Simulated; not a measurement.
# SnH− (triplet): correlated methods under varied settings at distance Sn1–H2 = 1.811 Å, part 2 of 2

Gaussian basis; the settings change from run to run. The steps go on from the part before.

### Step 8. BCCD(T) on UHF/def2-SVPD

in.yaml

```yaml
crystal:
  periodic: [false, false, false]
  atoms:
    - {symbol: Sn, position_ang: [0.000000, 0.000000, 0.000000]}
    - {symbol: H, position_ang: [0.000000, 0.000000, 1.811200]}
basis:
  gaussian: {orbitals: def2-SVPD}
total_charge: -1
magnetization: {spin_polarized: true, initial_magnetization: 2}
correlation: {method: bccd_t, electrons: outside_noble_gas}
```

On the command line:

```console
$ dft run in.yaml --threads 1 --pin off --events-out ev --progress --plain --max-ram 2393MiB
```

What it wrote:

```text
Functional definition: HF
  name "HF"
  cite "Fock, Z. Phys. 61, 126 (1930) doi:10.1007/BF01340294"
  parent pbe
  exchange = exact_x
  correlation = 0
505 factors; integrals over basis functions are off by at most 3.0e-4 eV
mean field evaluation 1: about -5820.6197 eV, gradient 6.5e0 eV
mean field evaluation 2: about -5820.6247 eV, gradient 6.5e0 eV
mean field evaluation 4: about -5821.1238 eV, gradient 1.1e0 eV
mean field evaluation 8: about -5821.1521 eV, gradient 5.2e-2 eV
mean field evaluation 16: about -5821.1160 eV, gradient 1.0e0 eV
mean field evaluation 32: about -5818.6365 eV, gradient 3.0e-2 eV
mean field evaluation 64: about -5817.6963 eV, gradient 5.6e-1 eV
mean field -5821.15226435 eV, -213.9233999960 hartree, gradient 5.1e-6 eV, S^2 2.025642; 2 other end points of the search recorded, 0 dependent functions left out
determinant -5821.15226435 eV, -213.9233999960 hartree, with singles and doubles -5823.50013068 eV, -214.0096824923 hartree
determinant -5818.63684131 eV, -213.8309599044 hartree, with singles and doubles -5821.01896064 eV, -213.9185011750 hartree
determinant -5817.95212416 eV, -213.8057970134 hartree, with singles and doubles -5820.32953842 eV, -213.8931653759 hartree
9 core orbitals not correlated: weight in the atoms' cores, before any rotation towards them, 0.999 or more for the frozen orbitals, at most 0.001 for the correlated occupied ones
reference -5821.15226435 eV, -213.9233999960 hartree; 4, 2 occupied and 27, 29 virtual orbitals, 505 factors
second order -1.80152789 eV of doubles, -0.00000000 eV of singles
cycle   1  -2.33489078 eV  change   -6.3e-2 eV  update   1.5e-2
cycle   2  -2.33590466 eV  change   -1.0e-3 eV  update   5.2e-3
cycle   3  -2.33675322 eV  change   -8.5e-4 eV  update   1.8e-3
cycle   4  -2.33710414 eV  change   -3.5e-4 eV  update   6.5e-4
cycle   5  -2.33711240 eV  change   -8.3e-6 eV  update   2.7e-4
cycle   6  -2.33715525 eV  change   -4.3e-5 eV  update   1.1e-4
cycle   7  -2.33715114 eV  change    4.1e-6 eV  update   3.8e-5
cycle   8  -2.33714177 eV  change    9.4e-6 eV  update   1.4e-5
cycle   9  -2.33713856 eV  change    3.2e-6 eV  update   5.1e-6
perturbative correction -0.06314034 eV, -0.0023203647 hartree
Total energy: -5823.55254325 eV, -214.0116086188 hartree
```

Run time: 10 s. Hardware: 1 thread of AMD EPYC, shared host.

From the report: ⟨S²⟩ of the determinant 2.026 (pure triplet: 2.00); correlation -2.4003 eV; largest double amplitude 0.05.

### Step 9. NEVPT2(4,9)/def2-SVP

in.yaml

```yaml
crystal:
  periodic: [false, false, false]
  atoms:
    - {symbol: Sn, position_ang: [0.000000, 0.000000, 0.000000]}
    - {symbol: H, position_ang: [0.000000, 0.000000, 1.811200]}
basis:
  gaussian: {orbitals: def2-SVP}
total_charge: -1
magnetization: {spin_polarized: false, initial_magnetization: 2}
correlation: {method: sc_nevpt2, electrons: outside_noble_gas, active_space: {window: {electrons: 4, orbitals: 9}, states: [{multiplicity: 3, weights: [1, 1, 1]}], root: 0}}
output: {forces: true}
```

Launched as before.

What it wrote:

```text
Functional definition: HF
  name "HF"
  cite "Fock, Z. Phys. 61, 126 (1930) doi:10.1007/BF01340294"
  parent pbe
  exchange = exact_x
  correlation = 0
662 factors; integrals over basis functions are off by at most 1.6e-7 eV
mean field evaluation 1: about -5820.5573 eV, gradient 8.3e0 eV
mean field evaluation 2: about -5820.5770 eV, gradient 8.3e0 eV
mean field evaluation 4: about -5820.9714 eV, gradient 6.8e-1 eV
mean field evaluation 8: about -5820.9766 eV, gradient 1.3e-1 eV
mean field -5820.97672333 eV, -213.9169489828 hartree, gradient 8.5e-7 eV, S^2 2.000000; 0 other end points of the search recorded, 0 dependent functions left out
reference -5820.97672333 eV, -213.9169489828 hartree; 13, 11 occupied and 18, 20 virtual orbitals, 662 factors
state -5821.84594490 eV, -213.9488922861 hartree
state -5818.43139580 eV, -213.8234099211 hartree
state -5818.43139580 eV, -213.8234099211 hartree
state -5821.84594490 eV, -213.9488922861 hartree; corrected -5822.91074513 eV, -213.9880229729 hartree
state -5818.43139580 eV, -213.8234099211 hartree; corrected -5819.52152221 eV, -213.8634713280 hartree
state -5818.43139580 eV, -213.8234099211 hartree; corrected -5819.52152221 eV, -213.8634713280 hartree
the calculation of the forces begins
Total energy: -5822.91074513 eV, -213.9880229729 hartree
Atom 0 at     0.000000     0.000000     0.000000 Å, force     0.000000     0.000000    -0.123186 eV/Å
Atom 1 at     0.000000     0.000000     1.811200 Å, force    -0.000000    -0.000000     0.123186 eV/Å
Dipole moment:     0.000000     0.000000    -0.152882 e Å
```

It took 22 s on 1 thread of AMD EPYC, shared host.

From the report: 328 determinants; active occupations (of the averaged states) 1.32, 1.30, 1.30, 0.02, 0.01, 0.01, 0.01, 0.01, 0.00.

### Step 10. BCCD(T) on ROHF/def2-SVPD

in.yaml

```yaml
crystal:
  periodic: [false, false, false]
  atoms:
    - {symbol: Sn, position_ang: [0.000000, 0.000000, 0.000000]}
    - {symbol: H, position_ang: [0.000000, 0.000000, 1.811200]}
basis:
  gaussian: {orbitals: def2-SVPD}
total_charge: -1
magnetization: {spin_polarized: false, initial_magnetization: 2}
correlation: {method: bccd_t, electrons: outside_noble_gas}
accuracy: high
output: {forces: true}
```

Same command.

What it wrote:

```text
Functional definition: HF
  name "HF"
  cite "Fock, Z. Phys. 61, 126 (1930) doi:10.1007/BF01340294"
  parent pbe
  exchange = exact_x
  correlation = 0
888 factors; integrals over basis functions are off by at most 2.5e-9 eV
mean field evaluation 1: about -5820.5751 eV, gradient 8.5e0 eV
mean field evaluation 2: about -5820.5916 eV, gradient 8.5e0 eV
mean field evaluation 4: about -5821.0088 eV, gradient 7.3e-1 eV
mean field evaluation 8: about -5821.0156 eV, gradient 1.6e-1 eV
mean field evaluation 16: about -5820.9613 eV, gradient 3.5e0 eV
mean field evaluation 32: about -5818.5401 eV, gradient 2.3e-2 eV
mean field evaluation 64: about -5817.7443 eV, gradient 1.8e0 eV
mean field -5821.01585784 eV, -213.9183871495 hartree, gradient 7.2e-8 eV, S^2 2.000000; 2 other end points of the search recorded, 0 dependent functions left out
mean field evaluation 96: about -5820.6234 eV, gradient 6.5e0 eV
determinant -5821.01585784 eV, -213.9183871495 hartree, with singles and doubles -5823.47724550 eV, -214.0088414773 hartree
determinant -5818.54019785 eV, -213.8274083229 hartree, with singles and doubles -5821.00243788 eV, -213.9178939748 hartree
determinant -5817.65559822 eV, -213.7948998859 hartree, with singles and doubles -5820.31662553 eV, -213.8926908358 hartree
9 core orbitals not correlated: weight in the atoms' cores, before any rotation towards them, 0.999 or more for the frozen orbitals, at most 0.001 for the correlated occupied ones
reference -5821.01585784 eV, -213.9183871495 hartree; 4, 2 occupied and 27, 29 virtual orbitals, 888 factors
second order -1.87993385 eV of doubles, -0.06353699 eV of singles
cycle   1  -2.46244774 eV  change   -1.1e-3 eV  update   2.4e-3
cycle   2  -2.46134738 eV  change    1.1e-3 eV  update   1.1e-3
cycle   3  -2.46097237 eV  change    3.8e-4 eV  update   4.6e-4
cycle   4  -2.46103950 eV  change   -6.7e-5 eV  update   1.4e-4
cycle   5  -2.46104483 eV  change   -5.3e-6 eV  update   5.8e-5
cycle   6  -2.46104313 eV  change    1.7e-6 eV  update   2.4e-5
cycle   7  -2.46104433 eV  change   -1.2e-6 eV  update   9.0e-6
cycle   8  -2.46104534 eV  change   -1.0e-6 eV  update   3.5e-6
cycle   9  -2.46104544 eV  change   -9.9e-8 eV  update   1.1e-6
cycle  10  -2.46104533 eV  change    1.1e-7 eV  update   3.3e-7
cycle  11  -2.46104526 eV  change    6.6e-8 eV  update   1.3e-7
cycle  12  -2.46104525 eV  change    1.1e-8 eV  update   5.8e-8
cycle  13  -2.46104527 eV  change   -2.1e-8 eV  update   3.2e-8
cycle  14  -2.46104527 eV  change  -9.0e-10 eV  update   1.9e-8
cycle  15  -2.46104521 eV  change    6.8e-8 eV  update   5.7e-8
cycle  16  -2.46104520 eV  change    9.2e-9 eV  update   1.9e-8
cycle  17  -2.46104520 eV  change  -6.7e-11 eV  update   4.8e-9
cycle  18  -2.46104520 eV  change   1.3e-10 eV  update   1.7e-9
cycle  19  -2.46104520 eV  change   1.9e-10 eV  update  5.9e-10
perturbative correction -0.06330673 eV, -0.0023264796 hartree
the calculation of the forces begins
Total energy: -5823.54020977 eV, -214.0111553719 hartree
Atom 0 at     0.000000     0.000000     0.000000 Å, force     0.000000     0.000000    -0.240429 eV/Å
Atom 1 at     0.000000     0.000000     1.811200 Å, force    -0.000000    -0.000000     0.240429 eV/Å
Dipole moment:    -0.000000    -0.000000    -0.187945 e Å
```

Run time: 18 s. Hardware: 1 thread of AMD EPYC, shared host.

From the report: correlation -2.5244 eV; largest double amplitude 0.05.

### Step 11. The runs in one table

Where basis and cores are those of an earlier FCI/def2-SVPD run (-5823.5595 eV), and the state is the same kind, the miss against it is given. † marks a result that the program doubts.

| level | correlated | functions | energy (eV) | from FCI (meV) | time |
| --- | --- | --- | --- | --- | --- |
| NEVPT4(SD)(4,3)/def2-SVPD † | outside noble gas | 40 | -5823.4909 | 68.6 | 4.2 s |
| HF/def2-SVPD |  | 40 | -5821.0158 | 2543.7 | 1.9 s |
| CASCI(6,6)/def2-SVPD (excited root 1 of an average, beside a point charge) |  | 40 | -5821.1326 |  | 6.5 s |
| MP2 on UHF/def2-SVPD (beside a point charge) | outside noble gas | 40 | -5824.7005 |  | 1.9 s |
| MRCISD+Q(2,7)/def2-SVP † | outside noble gas | 31 | -5823.3102 |  | 6.5 s |
| CCSD on UHF/def2-SVPD (beside a point charge) | outside noble gas | 40 | -5828.8142 |  | 6.5 s |
| BCCD(T) on UHF/def2-SVPD | outside noble gas | 40 | -5823.5525 | 7.0 | 10 s |
| NEVPT2(4,9)/def2-SVP (lowest root of an average) | outside noble gas | 31 | -5822.9107 |  | 22 s |
| BCCD(T) on ROHF/def2-SVPD | outside noble gas | 40 | -5823.5402 | 19.3 | 18 s |

### Step 12. Summary of results

This closing draws on all 2 parts.

| quantity | value |
| --- | --- |
| runs | 9 |
| quickest | MP2 on UHF/def2-SVPD (beside a point charge), 1.9 s |
| slowest | NEVPT2(4,9)/def2-SVP (lowest root of an average), 22 s |

In words: Total energies in different bases, with other cores or another treatment of relativity can't be set against each other. NEVPT2(4,9)/def2-SVP (lowest root of an average) took 11 times as long as MP2 on UHF/def2-SVPD (beside a point charge); the jobs differ in more than the method. Among the correlated runs with a miss given, it spans +7 to +69 meV. Hartree-Fock, CASSCF and CASCI lack dynamic correlation by design.
